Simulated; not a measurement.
# B2FGeH3O: a short trajectory

What does B2FGeH3O do in its first 50 fs with a Langevin thermostat, with the temperature set to 500 K?

Program: an electronic-structure code, Gaussian basis. Level of theory: PBE/6-31G*. These are calculated values, not measurements.

**1. The geometry**

The geometry comes from an earlier relaxation with PBE0-D4 in a triple-zeta def2 set; it is a stationary point, not always the lowest conformer.

SMILES `FB1[BH][GeH2][O]1`, 8 atoms, charge 0, spin multiplicity 1.

Atoms are counted from 1 here; the program's logs count them from 0.

Bond lengths: F1–B2 1.326 Å, B2–B3 1.739 Å, B2–O5 1.353 Å, B3–Ge4 2.067 Å, B3–H6 1.187 Å, Ge4–O5 1.871 Å, Ge4–H7 1.538 Å, Ge4–H8 1.538 Å. Angles: F1–B2–B3 132.8°, F1–B2–O5 121.7°, B3–B2–O5 105.5°, B2–B3–Ge4 79.5°, B2–B3–H6 142.1°, Ge4–B3–H6 138.4°, B3–Ge4–O5 77.6°, B3–Ge4–H7 123.0°, B3–Ge4–H8 123.0°, O5–Ge4–H7 107.0°, O5–Ge4–H8 107.0°, H7–Ge4–H8 110.0°, B2–O5–Ge4 97.4°.

**2. Dynamics**

Input file in.yaml:

```yaml
crystal:
  periodic: [false, false, false]
  atoms:
    - {symbol: F, position_ang: [2.228561, 0.429094, 1.366219]}
    - {symbol: B, position_ang: [1.131095, 0.198557, 0.659120]}
    - {symbol: B, position_ang: [-0.546297, 0.571052, 0.924976]}
    - {symbol: Ge, position_ang: [-0.659165, -0.395507, -0.898339]}
    - {symbol: O, position_ang: [1.174427, -0.446938, -0.528808]}
    - {symbol: H, position_ang: [-1.279465, 1.089672, 1.701760]}
    - {symbol: H, position_ang: [-0.828178, 0.349690, -2.233332]}
    - {symbol: H, position_ang: [-1.128878, -1.852619, -1.047297]}
basis:
  gaussian: {orbitals: "6-31G*"}
magnetization: {spin_polarized: true, initial_magnetization: 0}
hamiltonian: {xc: {name: PBE}}
md: {timestep: 1 fs, n_steps: 50, ensemble: nvt_langevin, temperature: 500, initial_velocities: maxwell_boltzmann, friction: 0.01, seed: 969}
```

Run with:

```bash
> dft run in.yaml --threads 4 --pin off --events-out ev --progress --plain --max-ram 10444MiB
```

The log of the run:

```text
Functional definition: PBE
  name "PBE"
  cite "Perdew, Burke & Ernzerhof, Phys. Rev. Lett. 77, 3865 (1996) doi:10.1103/PhysRevLett.77.3865"
  parent pbe
  parameter kappa = 0.804
  parameter beta = 0.06672455060314922
  exchange = pbe_x(kappa = kappa, mu = beta*pi^2/3)
  correlation = pbe_c(beta = beta)
1036 factors; their error is unknown
mean field evaluation 1: about -62655.5752 eV, gradient 4.2e1 eV
mean field evaluation 2: about -62592.5484 eV, gradient 1.2e2 eV
mean field evaluation 4: about -62661.2534 eV, gradient 1.0e1 eV
mean field evaluation 8: about -62661.6247 eV, gradient 9.3e-2 eV
mean field evaluation 16: about -62661.5647 eV, gradient 3.4e-5 eV
mean field -62661.56472098 eV, -2302.7700299618 hartree, gradient 3.4e-5 eV, S^2 0.000000; 1 other end points of the search recorded, 0 dependent functions left out
the calculation of the forces begins
reference -62661.56475705 eV, -2302.7700312877 hartree; 31, 31 occupied and 70, 70 virtual orbitals, 1036 factors
md step     0: t =     0.00 fs  T =   437.5 K  F+E_penalty+E_count = -62661.56472098 eV  E_kin = 0.452410 eV  (38 SCF iters)
these checks for a lower state are left out or cut short: starts, cluster_reference, orbital_swaps, neighbouring_geometries, increment
1036 factors; their error is unknown
mean field -62661.56509572 eV, -2302.7700437333 hartree, gradient 2.5e-5 eV, S^2 0.000000; 0 other end points of the search recorded, 0 dependent functions left out
the calculation of the forces begins
reference -62661.56513162 eV, -2302.7700450528 hartree; 31, 31 occupied and 70, 70 virtual orbitals, 1036 factors
md step     1: t =     1.00 fs  T =   468.4 K  F+E_penalty+E_count = -62661.56509572 eV  E_kin = 0.484376 eV  (34 SCF iters)
these checks for a lower state are left out or cut short: starts, cluster_reference, orbital_swaps, neighbouring_geometries, increment
1036 factors; their error is unknown
mean field evaluation 32: about -62661.5387 eV, gradient 6.3e-4 eV
mean field -62661.53865965 eV, -2302.7690722256 hartree, gradient 2.6e-5 eV, S^2 0.000000; 0 other end points of the search recorded, 0 dependent functions left out
the calculation of the forces begins
reference -62661.53869541 eV, -2302.7690735397 hartree; 31, 31 occupied and 70, 70 virtual orbitals, 1036 factors
md step     2: t =     2.00 fs  T =   410.6 K  F+E_penalty+E_count = -62661.53865965 eV  E_kin = 0.424579 eV  (34 SCF iters)
[... from here on, the SCF cycles and remarks between the steps are left out ...]
md step     3: t =     3.00 fs  T =   363.9 K  F+E_penalty+E_count = -62661.49687521 eV  E_kin = 0.376276 eV  (34 SCF iters)
md step     4: t =     4.00 fs  T =   317.9 K  F+E_penalty+E_count = -62661.45346254 eV  E_kin = 0.328702 eV  (35 SCF iters)
md step     5: t =     5.00 fs  T =   303.2 K  F+E_penalty+E_count = -62661.41847982 eV  E_kin = 0.313517 eV  (35 SCF iters)
md step     6: t =     6.00 fs  T =   289.0 K  F+E_penalty+E_count = -62661.40379230 eV  E_kin = 0.298822 eV  (35 SCF iters)
md step     7: t =     7.00 fs  T =   274.6 K  F+E_penalty+E_count = -62661.40794317 eV  E_kin = 0.283992 eV  (35 SCF iters)
md step     8: t =     8.00 fs  T =   332.6 K  F+E_penalty+E_count = -62661.42053730 eV  E_kin = 0.343904 eV  (36 SCF iters)
md step     9: t =     9.00 fs  T =   339.4 K  F+E_penalty+E_count = -62661.43501564 eV  E_kin = 0.351018 eV  (35 SCF iters)
md step    10: t =    10.00 fs  T =   355.4 K  F+E_penalty+E_count = -62661.43574781 eV  E_kin = 0.367542 eV  (35 SCF iters)
md step    11: t =    11.00 fs  T =   283.3 K  F+E_penalty+E_count = -62661.41380314 eV  E_kin = 0.292985 eV  (35 SCF iters)
md step    12: t =    12.00 fs  T =   286.9 K  F+E_penalty+E_count = -62661.38306920 eV  E_kin = 0.296687 eV  (36 SCF iters)
md step    13: t =    13.00 fs  T =   247.3 K  F+E_penalty+E_count = -62661.35746532 eV  E_kin = 0.255772 eV  (35 SCF iters)
md step    14: t =    14.00 fs  T =   253.4 K  F+E_penalty+E_count = -62661.35396042 eV  E_kin = 0.262076 eV  (35 SCF iters)
md step    15: t =    15.00 fs  T =   279.5 K  F+E_penalty+E_count = -62661.36948245 eV  E_kin = 0.288976 eV  (35 SCF iters)
md step    16: t =    16.00 fs  T =   298.2 K  F+E_penalty+E_count = -62661.37972390 eV  E_kin = 0.308365 eV  (35 SCF iters)
md step    17: t =    17.00 fs  T =   280.0 K  F+E_penalty+E_count = -62661.37376937 eV  E_kin = 0.289492 eV  (35 SCF iters)
md step    18: t =    18.00 fs  T =   268.1 K  F+E_penalty+E_count = -62661.35877411 eV  E_kin = 0.277251 eV  (34 SCF iters)
md step    19: t =    19.00 fs  T =   272.7 K  F+E_penalty+E_count = -62661.34290740 eV  E_kin = 0.281968 eV  (35 SCF iters)
md step    20: t =    20.00 fs  T =   257.9 K  F+E_penalty+E_count = -62661.32979238 eV  E_kin = 0.266673 eV  (35 SCF iters)
md step    21: t =    21.00 fs  T =   230.3 K  F+E_penalty+E_count = -62661.33258889 eV  E_kin = 0.238195 eV  (33 SCF iters)
md step    22: t =    22.00 fs  T =   232.9 K  F+E_penalty+E_count = -62661.35606643 eV  E_kin = 0.240786 eV  (35 SCF iters)
md step    23: t =    23.00 fs  T =   285.3 K  F+E_penalty+E_count = -62661.39320681 eV  E_kin = 0.295046 eV  (35 SCF iters)
md step    24: t =    24.00 fs  T =   351.3 K  F+E_penalty+E_count = -62661.42880921 eV  E_kin = 0.363298 eV  (34 SCF iters)
md step    25: t =    25.00 fs  T =   372.8 K  F+E_penalty+E_count = -62661.44642884 eV  E_kin = 0.385500 eV  (35 SCF iters)
md step    26: t =    26.00 fs  T =   405.2 K  F+E_penalty+E_count = -62661.43939282 eV  E_kin = 0.419000 eV  (34 SCF iters)
md step    27: t =    27.00 fs  T =   393.0 K  F+E_penalty+E_count = -62661.40550565 eV  E_kin = 0.406416 eV  (34 SCF iters)
md step    28: t =    28.00 fs  T =   361.2 K  F+E_penalty+E_count = -62661.35852447 eV  E_kin = 0.373532 eV  (35 SCF iters)
md step    29: t =    29.00 fs  T =   348.6 K  F+E_penalty+E_count = -62661.31316953 eV  E_kin = 0.360515 eV  (35 SCF iters)
md step    30: t =    30.00 fs  T =   355.4 K  F+E_penalty+E_count = -62661.28460355 eV  E_kin = 0.367497 eV  (33 SCF iters)
md step    31: t =    31.00 fs  T =   407.1 K  F+E_penalty+E_count = -62661.28852976 eV  E_kin = 0.420983 eV  (35 SCF iters)
md step    32: t =    32.00 fs  T =   410.7 K  F+E_penalty+E_count = -62661.31807066 eV  E_kin = 0.424715 eV  (34 SCF iters)
md step    33: t =    33.00 fs  T =   427.1 K  F+E_penalty+E_count = -62661.35690519 eV  E_kin = 0.441608 eV  (34 SCF iters)
md step    34: t =    34.00 fs  T =   475.5 K  F+E_penalty+E_count = -62661.38474364 eV  E_kin = 0.491703 eV  (33 SCF iters)
md step    35: t =    35.00 fs  T =   467.3 K  F+E_penalty+E_count = -62661.38831756 eV  E_kin = 0.483240 eV  (33 SCF iters)
md step    36: t =    36.00 fs  T =   439.9 K  F+E_penalty+E_count = -62661.36900151 eV  E_kin = 0.454889 eV  (33 SCF iters)
md step    37: t =    37.00 fs  T =   405.5 K  F+E_penalty+E_count = -62661.33838774 eV  E_kin = 0.419357 eV  (33 SCF iters)
md step    38: t =    38.00 fs  T =   428.5 K  F+E_penalty+E_count = -62661.31197809 eV  E_kin = 0.443099 eV  (33 SCF iters)
md step    39: t =    39.00 fs  T =   412.6 K  F+E_penalty+E_count = -62661.30053420 eV  E_kin = 0.426707 eV  (34 SCF iters)
md step    40: t =    40.00 fs  T =   395.2 K  F+E_penalty+E_count = -62661.30601375 eV  E_kin = 0.408708 eV  (33 SCF iters)
md step    41: t =    41.00 fs  T =   370.2 K  F+E_penalty+E_count = -62661.31397158 eV  E_kin = 0.382840 eV  (33 SCF iters)
md step    42: t =    42.00 fs  T =   353.6 K  F+E_penalty+E_count = -62661.31768064 eV  E_kin = 0.365602 eV  (34 SCF iters)
md step    43: t =    43.00 fs  T =   349.4 K  F+E_penalty+E_count = -62661.32169466 eV  E_kin = 0.361262 eV  (34 SCF iters)
md step    44: t =    44.00 fs  T =   374.5 K  F+E_penalty+E_count = -62661.32950392 eV  E_kin = 0.387308 eV  (34 SCF iters)
md step    45: t =    45.00 fs  T =   383.6 K  F+E_penalty+E_count = -62661.34311400 eV  E_kin = 0.396650 eV  (34 SCF iters)
md step    46: t =    46.00 fs  T =   400.6 K  F+E_penalty+E_count = -62661.36094665 eV  E_kin = 0.414235 eV  (35 SCF iters)
md step    47: t =    47.00 fs  T =   391.2 K  F+E_penalty+E_count = -62661.38255707 eV  E_kin = 0.404569 eV  (34 SCF iters)
md step    48: t =    48.00 fs  T =   376.0 K  F+E_penalty+E_count = -62661.40409396 eV  E_kin = 0.388776 eV  (35 SCF iters)
md step    49: t =    49.00 fs  T =   399.0 K  F+E_penalty+E_count = -62661.42023677 eV  E_kin = 0.412577 eV  (35 SCF iters)
these checks for a lower state are left out or cut short: starts, cluster_reference, orbital_swaps, neighbouring_geometries, increment
1036 factors; their error is unknown
mean field -62661.42847852 eV, -2302.7650231439 hartree, gradient 1.1e-5 eV, S^2 0.000000; 0 other end points of the search recorded, 0 dependent functions left out
the calculation of the forces begins
reference -62661.42851479 eV, -2302.7650244768 hartree; 31, 31 occupied and 70, 70 virtual orbitals, 1036 factors
1036 factors; their error is unknown
mean field evaluation 416: about -62588.1190 eV, gradient 1.2e2 eV
mean field -62661.42847852 eV, -2302.7650231439 hartree, gradient 1.1e-5 eV, S^2 0.000000; 1 other end points of the search recorded, 0 dependent functions left out
the calculation of the forces begins
reference -62661.42851479 eV, -2302.7650244768 hartree; 31, 31 occupied and 70, 70 virtual orbitals, 1036 factors
md step    50: t =    50.00 fs  T =   415.5 K  F+E_penalty+E_count = -62661.42847852 eV  E_kin = 0.429654 eV  (33 SCF iters)
Total energy: -62661.42851479 eV, -2302.7650244768 hartree
Atom 0 at     2.217246     0.081402     1.561659 Å, force     0.332126    -0.264179    -0.335016 eV/Å
Atom 1 at     1.174956     0.031479     0.729113 Å, force    -0.855179     0.270365     0.115183 eV/Å
Atom 2 at    -0.439382     0.581139     0.938362 Å, force    -0.748653     0.722842     0.579049 eV/Å
Atom 3 at    -0.651331    -0.293795    -0.982961 Å, force    -0.799040    -0.371506     0.899352 eV/Å
Atom 4 at     1.177344    -0.394725    -0.572937 Å, force     1.366574    -0.337725    -0.293442 eV/Å
Atom 5 at    -1.046299     1.361085     1.705146 Å, force     0.317274    -0.677229    -0.731978 eV/Å
Atom 6 at    -0.877472     0.402307    -2.317324 Å, force     0.150023     0.506636    -0.500367 eV/Å
Atom 7 at    -1.212548    -1.742367    -1.269442 Å, force     0.236875     0.150795     0.267219 eV/Å
Dipole moment:    -0.421386     0.048781    -0.061385 e Å
```

Wall time 65 s (4 threads of Arm Neoverse V2, shared host).

**3. The trajectory**

Every 4 steps, with energies from the start:

| time (fs) | T (K) | potential (meV) | B2–B3 (Å) |
| --- | --- | --- | --- |
| 0.0 | 438 | 0.0 | 1.739 |
| 4.0 | 318 | 111.3 | 1.735 |
| 8.0 | 333 | 144.2 | 1.756 |
| 12.0 | 287 | 181.7 | 1.807 |
| 16.0 | 298 | 185.0 | 1.859 |
| 20.0 | 258 | 234.9 | 1.866 |
| 24.0 | 351 | 135.9 | 1.835 |
| 28.0 | 361 | 206.2 | 1.767 |
| 32.0 | 411 | 246.7 | 1.701 |
| 36.0 | 440 | 195.7 | 1.661 |
| 40.0 | 395 | 258.7 | 1.664 |
| 44.0 | 375 | 235.2 | 1.688 |
| 48.0 | 376 | 160.6 | 1.709 |

Positions (Å) and forces (eV/Å) at 50.0 fs:

```xyz
8

F     2.217    0.081    1.562    0.332   -0.264   -0.335
B     1.175    0.031    0.729   -0.855    0.270    0.115
B    -0.439    0.581    0.938   -0.749    0.723    0.579
Ge   -0.651   -0.294   -0.983   -0.799   -0.372    0.899
O     1.177   -0.395   -0.573    1.367   -0.338   -0.293
H    -1.046    1.361    1.705    0.317   -0.677   -0.732
H    -0.877    0.402   -2.317    0.150    0.507   -0.500
H    -1.213   -1.742   -1.269    0.237    0.151    0.267
```

**4. What came out**

```
                         quantity                          value
                           length             50 steps of 1.0 fs
temperature, first and last frame                     438, 415 K
         temperature, second half  mean 397 K, from 349 to 475 K
           swing of the potential                        280 meV
                   range of B2–B3               1.658 to 1.868 Å
```

The temperature starts at 438 K and ranges from 230 to 475 K; in so small a system it swings widely. The first value differs from the one set because the log counts other degrees of freedom than the draw of velocities did. B2–B3 swings most, by 0.21 Å; no bond breaks. A run of 50 fs gives no averages.
